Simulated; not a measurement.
This script for a relaxation of cell and ions of Al₂O₃, space group P-3m1 with the Python package of the program (0.2.0) holds a mistake.

The script reads `al2o3.xyz`:
```text
5
Lattice="3.01748254 0.0 0.0 -1.50874127 2.61321654 0.0 0.0 0.0 7.574636" Properties=species:S:1:pos:R:3 pbc="T T T"
Al    0.00000000    0.00000000    2.10537765
Al    0.00000000    0.00000000    5.46925835
O    -0.00000002    1.74214437    1.51079145
O     1.50874129    0.87107217    6.06384455
O     0.00000000    0.00000000    3.78731800
```

The script, `vcrelax_al2o3.py`:
```python
"""Cell relaxation of Al2O3."""

import dft as az
from ase import Atoms
from ase.data import atomic_numbers
from ase.io import write
from ase.neighborlist import neighbor_list
import numpy as np
import spglib

FUNCTIONAL = "PBEsol"
CUTOFF = 550
KGRID = (6, 6, 2)
OCCUPATIONS = "Fixed"
FMAX = 1e-09

def edges_and_angles(cell):
    cell = np.asarray(cell)
    a, b, c = np.linalg.norm(cell, axis=1)
    cosines = cell[1] @ cell[2] / (b * c), cell[0] @ cell[2] / (a * c), cell[0] @ cell[1] / (a * b)
    return (a, b, c, *np.degrees(np.arccos(cosines)))


def main() -> None:
    crystal = az.Crystal.from_extxyz("al2o3.xyz")

    # shape and ions at fixed volume
    setup = (
        crystal.calculation()
        .functional(FUNCTIONAL)
        .pseudopotentials("paw")
        .basis(CUTOFF)
        .kpoints(*KGRID)
        .occupations(OCCUPATIONS)
        .relax(force_tolerance=FMAX, max_steps=30, fix_cell=["volume"])
    )
    steps = []


    def collect(event):
        if event["event"] == "relax_step":
            steps.append(event["data"])


    done = setup.session().plan().execute(on_event=collect)
    rep = done.report
    print("step   energy (eV)     max comp. (eV/A)   P (GPa)  SCF")
    for s in steps:
        print(f"{s['step']:4d} {s['lagrangian_ev']:15.5f} {s['allowed_force_max_ev_ang']:12.4f} {s['pressure_gpa']:10.3f} {s['n_scf']:5d}")

    first, last = steps[0], steps[-1]
    symbols = [site.symbol for site in done.lattice.sites]
    print(f"energy gained {first['lagrangian_ev'] - last['lagrangian_ev']:.4f} eV in {len(steps) - 1} steps")
    for label, vectors in (("before", first["cell_ang"]), ("after", done.lattice.cell_ang)):
        print(label, "a b c (A) {:.4f} {:.4f} {:.4f}  angles {:.2f} {:.2f} {:.2f}".format(*edges_and_angles(vectors)), f" V = {abs(np.linalg.det(vectors)):.3f} A^3")
    print("final stress xx yy zz (GPa, compression positive):", np.round(np.diag(rep["stress_gpa"]), 3) + 0.0)

    relaxed = Atoms(symbols, positions=[site.position_ang for site in done.lattice.sites], cell=done.lattice.cell_ang, pbc=True)
    write("relaxed.cif", relaxed, format="cif")

    fractions = [site.position_frac for site in done.lattice.sites]
    numbers = [atomic_numbers[s] for s in symbols]
    for tolerance in (1e-3, 1e-2, 1e-1):
        print(f"space group at {tolerance} A:", spglib.get_spacegroup((done.lattice.cell_ang, fractions, numbers), symprec=tolerance))

    final = Atoms(symbols, positions=last["positions_ang"], cell=done.lattice.cell_ang, pbc=True)
    i, j, d = neighbor_list("ijd", final, 4.5)
    print("neighbours within 1.15 times the shortest distance of each atom (A)")
    for atom in range(len(final)):
        near = [m for m in np.argsort(d) if i[m] == atom]
        shell = [m for m in near if d[m] < 1.15 * d[near[0]]]
        print(f"{symbols[atom]}{atom} ({len(shell)}):", ", ".join(f"{symbols[j[m]]} {d[m]:.3f}" for m in shell))

    print("%-22s %14.5f eV" % ("F = E - TS", rep["free_energy_ev"]))
    print("%-22s %14.5f eV" % ("E", rep["internal_energy_ev"]))
    print("%-22s %14.5f eV" % ("Harris-Foulkes", rep["harris_foulkes_ev"]))
    print("%-22s %14.5f eV" % ("Fermi level", rep["fermi_energy_ev"]))


if __name__ == "__main__":
    main()
```

```console
$ python vcrelax_al2o3.py
Traceback (most recent call last):
  File "vcrelax_al2o3.py", line 81, in <module>
    main()
    ~~~~^^
  File "vcrelax_al2o3.py", line 45, in main
    done = setup.session().plan().execute(on_event=collect)
dft.NonConvergedError: variable-cell relaxation stalled after 28 steps at max|allowed force component| = 5.32e-6 eV/Å and largest principal stress residual = 1.95e-5 GPa on the free part of the cell. The steepest-descent line search rejected every trial down to 7.6e-11 Å displacement and 6.6e-12 strain, where the enthalpy objective changed by +5.46e-12 eV while forces and stress predict -8.94e-16 eV. More steps can't fix this, so tighten `scf.convergence` (under a hybrid functional `scf.exx.energy_threshold` too), narrow the smearing (`scf.occupations.width`), refine the k-mesh (`kpoints`) and, where the input allows it, the basis (`basis.ecutwfc`); on support functions, whose energy steps where a tile of their grid comes into a function's region or empty sites are laid anew, set a coarser threshold on the stress
The last result that the run could keep is in <dir> where next_state_free_energy_ev on a file's second line is a number, the run has left its state, where lower_state_in_no_save there is true it has gone on to a lower one that no save has, where lower_state_not_kept there is true it has shown a lower one that it does not keep, where withdrawn there is true it has taken that telling back, where relaxation_convergence_pending there is true the relaxation had not been seen to end on it, where checkpoint_pending there is true a resume need not go on from it, and where ended_on there is non_converged, with further_exchange_loops ahead (goes_on_to, as later_telling there has it, where it stands), the run gives no result, that one neither; one whose goes_on_to is unconverged_end is of a structure not shown to be relaxed.
$ echo $?
1
```

Find the fault and give the corrected script.

The fault: force tolerance out of reach. The correction:

```diff
--- before
+++ after
@@ -14,3 +14,3 @@
 OCCUPATIONS = "Fixed"
-FMAX = 1e-09
+FMAX = 0.02
```

With that change:

`python vcrelax_al2o3.py` gives:
```text
step   energy (eV)     max comp. (eV/A)   P (GPa)  SCF
   1     -2737.85696       0.1849     -3.709     7
   2     -2737.87242       0.1498     -1.889     6
   3     -2737.87858       0.0252      0.303     7
   4     -2737.87859       0.0030      0.268     4
   5     -2737.87859       0.0031      0.269     5
energy gained 0.0216 eV in 4 steps
before a b c (A) 3.0175 3.0175 7.5746  angles 90.00 90.00 120.00  V = 59.729 A^3
after a b c (A) 2.9868 2.9868 7.7312  angles 90.00 90.00 120.00  V = 59.729 A^3
final stress xx yy zz (GPa, compression positive): [0.288 0.288 0.232]
space group at 0.001 A: P-3m1 (164)
space group at 0.01 A: P-3m1 (164)
space group at 0.1 A: P-3m1 (164)
neighbours within 1.15 times the shortest distance of each atom (A)
Al0 (4): O 1.671, O 1.824, O 1.824, O 1.824
Al1 (4): O 1.671, O 1.824, O 1.824, O 1.824
O2 (3): Al 1.824, Al 1.824, Al 1.824
O3 (3): Al 1.824, Al 1.824, Al 1.824
O4 (2): Al 1.671, Al 1.671
F = E - TS                -2737.87859 eV
E                         -2737.87859 eV
Harris-Foulkes            -2737.87859 eV
Fermi level                   4.85931 eV
```

File `relaxed.cif` afterwards:
```cif
data_image0
_chemical_formula_structural       Al2O3
_chemical_formula_sum              "Al2 O3"
_cell_length_a       2.986769065477734
_cell_length_b       2.986769065477734
_cell_length_c       7.731219627869543
_cell_angle_alpha    90.0
_cell_angle_beta     90.0
_cell_angle_gamma    120.00000000000001

_space_group_name_H-M_alt    "P 1"
_space_group_IT_number       1

loop_
  _space_group_symop_operation_xyz
  'x, y, z'

loop_
  _atom_site_type_symbol
  _atom_site_label
  _atom_site_symmetry_multiplicity
  _atom_site_fract_x
  _atom_site_fract_y
  _atom_site_fract_z
  _atom_site_occupancy
  Al  Al1       1.0  1.9021517718313976e-18  3.113439293349531e-32  0.283861831220343  1.0000
  Al  Al2       1.0  0.0  0.0  0.716138168779657  1.0000
  O   O1        1.0  0.3333333333333333  0.6666666666666666  0.20695680944985315  1.0000
  O   O2        1.0  0.6666666666666665  0.3333333333333333  0.7930431905501466  1.0000
  O   O3        1.0  0.0  0.0  0.49999999999999994  1.0000
```

Caveats:
- Total energies depend on the potentials; only differences at equal settings carry meaning. A total without «per atom» is that of the cell as typed.
- Part of the cell is held or a pressure is applied, so the end point needn't be the zero-pressure lattice.
- With fixed filling the reported Fermi level is the top filled level among the k-points of the SCF.
- Only differences from the Fermi energy are physical; the zero of the scale is a convention.
- Energies along a relaxation are free energies. 
- The structure is layered, and without a dispersion term the spacing of the layers is poorly determined.
- This cell is a computed structure, which may not be the phase found in nature.
- Run time: 6.1 s on 1 thread of Arm Neoverse V1 (shared host), peak memory 0.44 GiB.
